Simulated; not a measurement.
**Hf in [Xe] 4f14 5d2 6s2: an all-electron calculation**

Aim: the levels, the sizes of the orbitals and the parts of the energy of neutral hafnium.

The numbers are computed with a radial shooting solver on a logarithmic mesh, Libxc functionals (scalar-relativistic Kohn-Sham, PBE, spin-polarised, spherical densities, finite nucleus; open shells are filled with parallel spins first), except any that are marked as measured or tabulated.

## (1) The system

* element: hafnium (Z = 72)
* charge: 0
* electrons: 72
* configuration: [Xe] 4f14 5d2 6s2
* nuclear rms radius: 5.347 fm

The outer shells:

Hf
```
[Xe] core
4f [↑↓][↑↓][↑↓][↑↓][↑↓][↑↓][↑↓]
5d [↑ ][↑ ][  ][  ][  ]
6s [↑↓]
```

## (2) The calculation

Input:

```text
Z 72
configuration [Xe] 4f14 5d2 6s2 6p0 7s0
relativity scalar-relativistic
functional pbe,pbe
spin polarised
nucleus finite rms 5.347 fm
c 137.035999084
```

Started as:

```console
$ python run_ks.py task.json out
```

The same process makes all the runs of this session.

**Question.** What will this run give?

**Answer**, as computed:

```
                        quantity                     value
                    total energy       -15076.1807 hartree
exchange-correlation share of it                    2.04 %
                            −T/E                    1.0953
          highest occupied level          5d up, -3.095 eV
    most extended occupied level  6s down, <r> = 3.53 bohr
 radius at density 0.001 e/bohr³                 4.98 bohr
    maxima of the radial density                         4
         ionisation energy, NIST           6.825 (exp.) eV
```

**Reading.** 6 principal shells are occupied and 4 maxima appear in the radial density; where shells overlap, one shows as a shoulder or not at all. Relativity lifts −T/E to 1.095. Minus the highest eigenvalue, 3.095 eV, is 45 % of the tabulated ionisation energy (6.825 eV); the potential of a semilocal functional falls off too fast, so its top eigenvalue is too shallow. Open shells are spherical and high-spin; term and fine-structure splittings are not resolved. Spin-orbit splitting is averaged out at the scalar-relativistic level.

**Sources of the measured values.**

NIST reports: ionisation energy of Hf 6.82507 eV.

Cost: the run behind this took 0.31 s of wall time on one thread of Arm Neoverse V2. The host was shared with other jobs, which can slow a run.
